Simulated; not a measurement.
# ScF3: stress in a strained cell

Aim: deform ScF3 (zz strain of +2 %) and compute stress, forces and field gradients with LAPW, PAW and all-electron datasets made for the crystal.

Computed with an electronic-structure code (DFT PBEsol, scalar-relativistic, unless a step's input says otherwise).

## Step 1: The structure to begin with

The structure is trigonal, space group R32 (No. 155). The conventional cell has a = 5.667 Å, b = 5.667 Å, c = 7.018 Å, α = 90.00°, β = 90.00°, γ = 120.00°. Sc (site symmetry 32) has 6 F at 2.54 Å in its first shell of neighbours. F (site symmetry 2) has 4 F at 2.21 to 2.57 Å and 2 Sc at 2.54 Å in its first shell of neighbours.

As a file:

```cif
data_structure
_symmetry_space_group_name_H-M 'P 1'
_symmetry_Int_Tables_number 1
_cell_length_a 4.0220
_cell_length_b 4.0220
_cell_length_c 4.0220
_cell_angle_alpha 89.575
_cell_angle_beta 89.575
_cell_angle_gamma 89.575
_cell_volume 65.06
loop_
_atom_site_label
_atom_site_type_symbol
_atom_site_fract_x
_atom_site_fract_y
_atom_site_fract_z
_atom_site_occupancy
Sc1 Sc 0.00000 0.00000 0.00000 1
F1 F 0.50000 0.27500 0.72500 1
F2 F 0.72500 0.50000 0.27500 1
F3 F 0.27500 0.72500 0.50000 1
```

Atoms are numbered in the order of the input: Sc1, F2, F3, F4.

## Step 2: The deformed structure

Space group R32 before, R32 after.

## Step 3: LAPW, all electrons

input.yaml reads:

```yaml
crystal:
  lattice:
    - [2.8334174253, 1.6358743132, 2.3860471099]
    - [-2.8334174253, 1.6358743132, 2.3860471099]
    - [0.0, -3.2717486264, 2.3860471099]
  atoms:
    - { symbol: Sc, position: [0.0, 0.0, 0.0] }
    - { symbol: F, position: [0.5, 0.275, 0.725] }
    - { symbol: F, position: [0.725, 0.5, 0.275] }
    - { symbol: F, position: [0.275, 0.725, 0.5] }
kpoints:
  mp_grid: { grid: [8, 8, 8] }
  band_path:
    path:
      - [0.0, 0.0, 0.0]
      - [0.5, 0.5, 0.5]
      - [0.5199682678, 0.4800317322, 0.5]
      - [0.5, -0.4800317322, 0.4800317322]
      - [0.5, 0.0, 0.0]
      - [0.0, 0.0, 0.0]
      - [0.4900158661, -0.4900158661, 0.0]
      - [0.5099841339, 0.0, 0.4900158661]
      - [0.5, 0.0, 0.5]
    npoints: 5
scf:
  occupations: { method: fermi_dirac, width: 0.01 }
hamiltonian:
  xc: pbesol
  pseudopotentials: { kind: all_electron, lapw: { basis_error: 0.0005 } }
output:
  forces: true
  stress: true
  eigenvalues: true
```

The run is started by

```console
$ dft run input.yaml --threads 1 --pin off --max-ram 4096MiB --backend cpu --events-out ev --progress --plain --runs-dir out
```

What it wrote, cut to the lines that bear on the results:

```text
LAPW: plane waves up to 8.985 Å⁻¹, error target 5.0e-4 eV per atom; small_component_spin mean_spin; F in spheres of 1.104 Å, 7 of its electrons in bands, Dirac shells []; Sc in spheres of 1.244 Å, 17 of its electrons in bands, Dirac shells []
[...]
Pseudopotentials: kind: all_electron
Pseudopotential: Sc, LAPW, valence charge 17, Koelling and Harmon's equation, gaussian nucleus
Pseudopotential: F, LAPW, valence charge 7, Koelling and Harmon's equation, gaussian nucleus
Functional definition: PBEsol
[...]
Crystal: 4 atoms, lattice volume = 66.358 Å³
Basis set: ecut = 307.5472746660766 eV, 799 PW (Γ), exchange–correlation at level 2
Bands: 23, of which v1, the nominal top of the filled ones, is band 19 counted from 1 (18 counted from 0)
Symmetry: 6 space group operations
Space group: R32 (ITA 155), of the structure as read, at distance tolerance 4.0e-5 Å
k-points: 65 of 512 (time reversal used)
[...]
SCF iter   1: F=—  HF=-28909.241529 eV  |F-HF|=—  |Δ(HF+E_count)|=         —  Δρ=7.36e-2  dr2=8.83e0  ethr=2.33e-2  ⟨swp⟩=2.0  Hψ=9398  notcnv=0
[...]
the basis was enlarged: its passes take 355.2 KiB over the memory plan, 1 of 1 planned eigensolver slots
[...]
SCF iter  12: F=-28904.184542 eV  HF=-28904.184542 eV  |F-HF|=2.67e-9  |Δ(HF+E_count)|=   5.80e-7  Δρ=1.77e-6  dr2=4.05e-9  ethr=5.18e-9  ⟨swp⟩=2.0  Hψ=4615  notcnv=0
[...]
NSCF: frozen V_eff on 41 k-points
SCF converged after 12 iterations
Free energy (F): -28904.184542 eV
[...]
E sigma→0 (E₀):  -28904.184542 eV
Fermi energy:    3.218417 eV
[...]
--- Forces (eV/Å), atoms counted from 1 ---
  atom   1  Sc     0.00000000     0.00000000     0.00000000
  atom   2  F      2.04265238    -3.53797770    -0.00000000
  atom   3  F      2.04265238     3.53797770     0.00000000
  atom   4  F     -4.08530476     0.00000000     0.00000000
[...]
--- Stress (GPa, compression-positive) ---
      -23.821870       0.000000      -0.000000
        0.000000     -23.821870      -0.000000
       -0.000000      -0.000000      -9.870833
  P = ⅓ Tr σ = -19.1715 GPa (-191.715 kbar)
--- Band table (eV; the first three rows and the last of 65) ---
  k-point 0: bands = ["-382.0746", "-382.0697", "-382.0697", "-48.4003", "-26.9737", "-26.8985", "-26.8985", "-18.4253", "-17.2939", "-17.2939", "-0.9544", "-0.3754", "-0.3754", "0.2613", "0.2613", "0.8407", "1.8424", "1.8424", "2.0299", "4.3292", "4.4342", "4.4342", "4.9813"]
[...]
```

Run time: 76 s. Hardware: 1 thread of Arm Neoverse V1, shared host; peak memory 0.42 GiB.

Read from it: pressure -19.17 GPa; gap 1.91 eV, indirect from Γ–T to Γ–S0; largest force 4.085 eV/Å.

## Step 4: PAW with frozen cores

input.yaml reads:

```yaml
crystal:
  lattice:
    - [2.8334174253, 1.6358743132, 2.3860471099]
    - [-2.8334174253, 1.6358743132, 2.3860471099]
    - [0.0, -3.2717486264, 2.3860471099]
  atoms:
    - { symbol: Sc, position: [0.0, 0.0, 0.0] }
    - { symbol: F, position: [0.5, 0.275, 0.725] }
    - { symbol: F, position: [0.725, 0.5, 0.275] }
    - { symbol: F, position: [0.275, 0.725, 0.5] }
kpoints:
  mp_grid: { grid: [8, 8, 8] }
scf:
  occupations: { method: fermi_dirac, width: 0.01 }
hamiltonian:
  xc: pbesol
  pseudopotentials: { kind: paw }
output:
  forces: true
  stress: true
  eigenvalues: true
  efg: { contact_densities: true }
```

The run is started by

```console
$ dft run input.yaml --threads 1 --pin off --max-ram 4096MiB --backend cpu --events-out ev --progress --plain --runs-dir out
```

What it wrote:

```text
Engine: dft
Pseudopotentials: kind: paw
Pseudopotential: Sc, paw, valence charge 11, recommended cutoff 420 eV (normal)
Pseudopotential: F, paw, valence charge 7, recommended cutoff 420 eV (normal)
Functional definition: PBEsol
  exchange = pbesol_x
  correlation = pbesol_c
Crystal: 4 atoms, lattice volume = 66.358 Å³
Basis set: ecut = 420 eV, 1321 PW (Γ), exchange–correlation on 60×60×60 points (8 copies of the dense FFT grid, shifted against one another)
Bands: 20, of which v1, the nominal top of the filled ones, is band 16 counted from 1 (15 counted from 0)
Symmetry: 6 space group operations
Space group: R32 (ITA 155), of the structure as read, at distance tolerance 4.0e-5 Å
k-points: 65 of 512 (time reversal used)
Non-local potential: Sc, projectors of the file, l = 0: 3, l = 1: 2, l = 2: 3, l = 3: 1
Non-local potential: F, projectors of the file, l = 0: 2, l = 1: 2, l = 2: 1
PAW form: soft (Blöchl's): semilocal exchange-correlation on the pseudo side does not see the compensation charge
PAW frozen core: Sc, regenerated for the run's functional, and the local potential with it (the file was generated under x = pbe(κ = 0.804, μ = 0.2195149727645171), c = pbe(β = 0.06672455060314922))
PAW frozen core: F, regenerated for the run's functional, and the local potential with it (the file was generated under x = pbe(κ = 0.804, μ = 0.2195149727645171), c = pbe(β = 0.06672455060314922))
PAW one-centre angular grid: Sc, 590 points (default); XC on 64 Gauss nodes
PAW one-centre angular grid: F, 110 points (default); XC on 64 Gauss nodes
Initial density: superposition of atomic densities (neutral atoms: chi_scale 0, normalization atom), corrected by the library's trained network
Initial wavefunctions: pseudopotential atomic-orbital guess
Functional: x = pbesol(κ = 0.804, μ = 0.12345679012345678), c = pbesol(β = 0.046)
SCF iter   1: F=—  HF=-4513.177428 eV  |F-HF|=—  |Δ(HF+E_count)|=         —  Δρ=2.13e-2  dr2=3.18e-1  ethr=1.77e-3  ⟨swp⟩=5.1  Hψ=4993  notcnv=0
preconditioner: auto → Resta (q_TF=auto, 2.416 Å⁻¹)  ε∞=8.4  [insulator: Δε(μ)=1.612 eV  Ē_g=8.213 eV  σ=0.010 eV  W_gap=1.00  n_scr=18 (ndim 8)  ℏωp=22.3 eV  f_vac=0.144  D(μ)=0.00/eV (n_scr^D=0)  ε∞_Penn≈8.4]
SCF iter   2: F=—  HF=-4513.160943 eV  |F-HF|=—  |Δ(HF+E_count)|=   1.65e-2  Δρ=1.66e-2  dr2=1.61e-1  ethr=9.94e-4  ⟨swp⟩=2.3  Hψ=2657  notcnv=0
SCF iter   3: F=—  HF=-4513.135485 eV  |F-HF|=—  |Δ(HF+E_count)|=   2.55e-2  Δρ=1.88e-3  dr2=1.92e-3  ethr=5.04e-4  ⟨swp⟩=2.0  Hψ=2094  notcnv=0
SCF iter   4: F=—  HF=-4513.135928 eV  |F-HF|=—  |Δ(HF+E_count)|=   4.43e-4  Δρ=1.49e-3  dr2=2.23e-3  ethr=6.00e-6  ⟨swp⟩=2.4  Hψ=2627  notcnv=0
SCF iter   5: F=—  HF=-4513.135660 eV  |F-HF|=—  |Δ(HF+E_count)|=   2.68e-4  Δρ=4.00e-4  dr2=2.08e-4  ethr=6.00e-6  ⟨swp⟩=2.1  Hψ=1867  notcnv=0
SCF iter   6: F=—  HF=-4513.135676 eV  |F-HF|=—  |Δ(HF+E_count)|=   1.57e-5  Δρ=8.16e-5  dr2=4.52e-6  ethr=6.50e-7  ⟨swp⟩=2.0  Hψ=1912  notcnv=0
SCF iter   7: F=—  HF=-4513.135651 eV  |F-HF|=—  |Δ(HF+E_count)|=   2.44e-5  Δρ=3.09e-5  dr2=9.16e-7  ethr=1.41e-8  ⟨swp⟩=2.0  Hψ=1728  notcnv=0
SCF iter   8: F=-4513.135651 eV  HF=-4513.135651 eV  |F-HF|=1.51e-8  |Δ(HF+E_count)|=   1.96e-8  Δρ=4.88e-6  dr2=2.75e-8  ethr=3.13e-10  ⟨swp⟩=2.8  Hψ=4639  notcnv=0
SCF 1 converged in 8 iterations: F = -4513.135651 eV  dr2 = 2.75e-8
SCF converged after 8 iterations
Free energy (F): -4513.135651 eV
Harris-Foulkes:  -4513.135651 eV  (|F-HF|=1.51e-8)
Internal energy: -4513.135651 eV  (E = F + TS)
E sigma→0 (E₀):  -4513.135651 eV
Fermi energy:    3.091164 eV
--- Per-component energies (eV) ---
  E_band       = -358.464796
  E_kinetic    = 861.652103
  E_local      = -2743.694867  (includes V_loc(G=0)·N_el)
  E_nonlocal   = 298.708364
  E_hartree    = 979.015220
  E_xc         = -334.825788
  E_vxc        = -426.770008  (∫ρ·V_xc dr)
  E_paw        = -1507.775783  (= ΣΔE_a)
  E_vpaw       = -306.396512  (= ΣTr[D̂ρ^β])
  E_aug_tail   = 0.006006  (compensation charges beyond the density's cutoff)
  E_ewald      = -2066.477259
  E_core_change = 0.256353  (= ΣΔE_core)
  E_smearing   = -0.000000  (= −TS)
  E_closure    = -0.000000  (closes the sum)
  Σ components = -4513.135651   (vs F -4513.135651, Δ=0.00e0)
--- Forces (eV/Å), atoms counted from 1 ---
  atom   1  Sc     0.00000000     0.00000000    -0.00000000
  atom   2  F      2.04528121    -3.54253097    -0.00000000
  atom   3  F      2.04528121     3.54253097     0.00000000
  atom   4  F     -4.09056241     0.00000000     0.00000000
  max |Σ_I F_I| component: 1.45e-16 eV/Å
--- Stress (GPa, compression-positive) ---
      -23.801055       0.000000      -0.000000
        0.000000     -23.801055      -0.000000
       -0.000000      -0.000000      -9.866733
  P = ⅓ Tr σ = -19.1563 GPa (-191.563 kbar)
--- PAW observables at the nuclei: V_zz in 10²¹ V/m², potentials from the cell's mean, atoms counted from 1 ---
  atom   1  Sc V_zz =    +1.433556   η = 0.0000   by run symmetry: allowed
            electrostatic potential = -2358.860188 V   contact ρ = 48423.933125 e/Å³
  atom   2  F  V_zz =    -9.751909   η = 0.2693   by run symmetry: allowed
            electrostatic potential = -734.913959 V   contact ρ = 3112.732097 e/Å³
  atom   3  F  V_zz =    -9.751909   η = 0.2693   by run symmetry: allowed
            electrostatic potential = -734.913959 V   contact ρ = 3112.732097 e/Å³
  atom   4  F  V_zz =    -9.751909   η = 0.2693   by run symmetry: allowed
            electrostatic potential = -734.913959 V   contact ρ = 3112.732097 e/Å³
--- Band table (eV; the first three rows and the last of 65) ---
  k-point 0: bands = ["-48.5279", "-27.1027", "-27.0278", "-27.0278", "-18.5535", "-17.4230", "-17.4230", "-1.0819", "-0.5039", "-0.5039", "0.1338", "0.1338", "0.7118", "1.7154", "1.7154", "1.9021", "4.2013", "4.3060", "4.3060", "4.8534"]
  k-point 1: bands = ["-48.5278", "-27.1036", "-27.0301", "-27.0269", "-18.5313", "-17.4770", "-17.3911", "-1.0895", "-0.5137", "-0.4404", "0.0218", "0.1981", "0.7622", "1.5758", "1.7453", "1.8691", "4.1987", "4.2745", "4.2892", "4.8274"]
  k-point 2: bands = ["-48.5275", "-27.1061", "-27.0343", "-27.0257", "-18.4731", "-17.5518", "-17.3739", "-1.0928", "-0.4733", "-0.3605", "-0.1155", "0.2124", "0.8791", "1.3587", "1.7273", "1.8022", "4.1665", "4.2080", "4.2910", "4.8371"]
  k-point 64: bands = ["-48.5254", "-27.1203", "-27.0405", "-27.0405", "-18.1026", "-17.6422", "-17.6422", "-1.0457", "-0.9674", "-0.6540", "-0.6540", "0.9398", "1.3176", "1.3176", "1.7200", "1.7200", "4.3063", "4.4385", "4.4385", "4.7784"]
```

It took 11 s on 1 thread of Arm Neoverse V1, shared host; peak memory 0.4 GiB.

In short: pressure -19.16 GPa; gap on the k mesh 1.92 eV; largest force 4.091 eV/Å; Vzz Sc1 1.43 (η = 0.00), F2 -9.75 (η = 0.27) (10²¹ V/m²).

## Step 5: All-electron PAW on datasets made for the crystal

input.yaml: that of step 4 with these lines changed.

```diff
@@ -16,3 +16,3 @@
   xc: pbesol
-  pseudopotentials: { kind: paw }
+  pseudopotentials: { kind: all_electron, datasets: crystal }
 output:
```

The run is started by

```console
$ dft run input.yaml --threads 1 --pin off --max-ram 4096MiB --backend cpu --events-out ev --progress --plain --runs-dir out
```

What it wrote, cut to the lines that bear on the results:

```text
[...]
Pseudopotentials: kind: all_electron
Pseudopotential: Sc, paw, valence charge 11, recommended cutoff 280 eV (normal), Koelling and Harmon's equation, gaussian nucleus
Pseudopotential: F, paw, valence charge 7, recommended cutoff 280 eV (normal), Koelling and Harmon's equation, gaussian nucleus
Functional definition: PBEsol
[...]
Crystal: 4 atoms, lattice volume = 66.358 Å³
Basis set: ecut = 280 eV, 727 PW (Γ), exchange–correlation on 48×48×48 points (8 copies of the dense FFT grid, shifted against one another)
Bands: 20, of which v1, the nominal top of the filled ones, is band 16 counted from 1 (15 counted from 0)
Symmetry: 6 space group operations
Space group: R32 (ITA 155), of the structure as read, at distance tolerance 4.0e-5 Å
k-points: 65 of 512 (time reversal used)
[...]
  P = ⅓ Tr σ = -19.1705 GPa (-191.705 kbar)
--- PAW observables at the nuclei: V_zz in 10²¹ V/m², potentials from the cell's mean, atoms counted from 1 ---
  atom   1  Sc V_zz =    +1.475209   η = 0.0000   by run symmetry: allowed
            electrostatic potential = -2357.455705 V   contact ρ = 48469.328421 e/Å³
  atom   2  F  V_zz =    -9.687104   η = 0.2659   by run symmetry: allowed
            electrostatic potential = -734.105639 V   contact ρ = 3113.715359 e/Å³
  atom   3  F  V_zz =    -9.687104   η = 0.2659   by run symmetry: allowed
            electrostatic potential = -734.105639 V   contact ρ = 3113.715359 e/Å³
  atom   4  F  V_zz =    -9.687104   η = 0.2659   by run symmetry: allowed
            electrostatic potential = -734.105639 V   contact ρ = 3113.715359 e/Å³
--- Band table (eV; the first three rows and the last of 65) ---
  k-point 0: bands = ["-48.4001", "-26.9735", "-26.8984", "-26.8984", "-18.4254", "-17.2939", "-17.2939", "-0.9545", "-0.3755", "-0.3755", "0.2613", "0.2613", "0.8407", "1.8424", "1.8424", "2.0298", "4.3293", "4.4343"]
[...]
```

It took 33 s on 1 thread of Arm Neoverse V1, shared host; peak memory 0.69 GiB.

Read from it: pressure -19.17 GPa; gap on the k mesh 1.92 eV; largest force 4.086 eV/Å; Vzz Sc1 1.48 (η = 0.00), F2 -9.69 (η = 0.27) (10²¹ V/m²).

## Step 6: Side by side

Stress (GPa, compression positive):

```csv
method,xx,yy,zz,yz,xz,xy
LAPW,-23.82,-23.82,-9.87,0.00,0.00,0.00
PAW,-23.80,-23.80,-9.87,0.00,0.00,0.00
crystal datasets,-23.82,-23.82,-9.87,0.00,0.00,0.00
```

Forces (eV/Å):

```csv
atom,LAPW x,LAPW y,LAPW z,PAW x,PAW y,PAW z,crystal datasets x,crystal datasets y,crystal datasets z
Sc1,0.000,0.000,0.000,0.000,0.000,0.000,0.000,0.000,0.000
F2,2.043,-3.538,0.000,2.045,-3.543,0.000,2.043,-3.538,0.000
F3,2.043,3.538,0.000,2.045,3.543,0.000,2.043,3.538,0.000
F4,-4.085,0.000,0.000,-4.091,0.000,0.000,-4.086,0.000,0.000
```

| method | pressure (GPa) | gap on the k mesh (eV) | largest force (eV/Å) | Vzz Sc1 (10²¹ V/m²) | Vzz F2 (10²¹ V/m²) | SCF cycles, by the record's count |
| --- | --- | --- | --- | --- | --- | --- |
| LAPW | -19.17 | 1.92 | 4.085 | – | – | 12 |
| PAW | -19.16 | 1.92 | 4.091 | 1.43 | -9.75 | 8 |
| crystal datasets | -19.17 | 1.92 | 4.086 | 1.48 | -9.69 | 12 |

## Step 7: Summary of results

```
                                 quantity                                                 value
                                 pressure  LAPW -19.17, PAW -19.16, crystal datasets -19.17 GPa
largest shear or deviatoric stress (LAPW)                                              9.30 GPa
```

The largest part of the stress beyond the pressure is 9.30 GPa in size, in the zz component; the atoms are carried along and not relaxed. No run of the undeformed cell stands beside it, so pressure and stress hold what the given cell had before the change, as far as its symmetry allows. PAW: stress within 0.03 GPa of LAPW, forces within 6 meV/Å. Crystal datasets: stress within 0.01 GPa of LAPW, forces within 1 meV/Å.
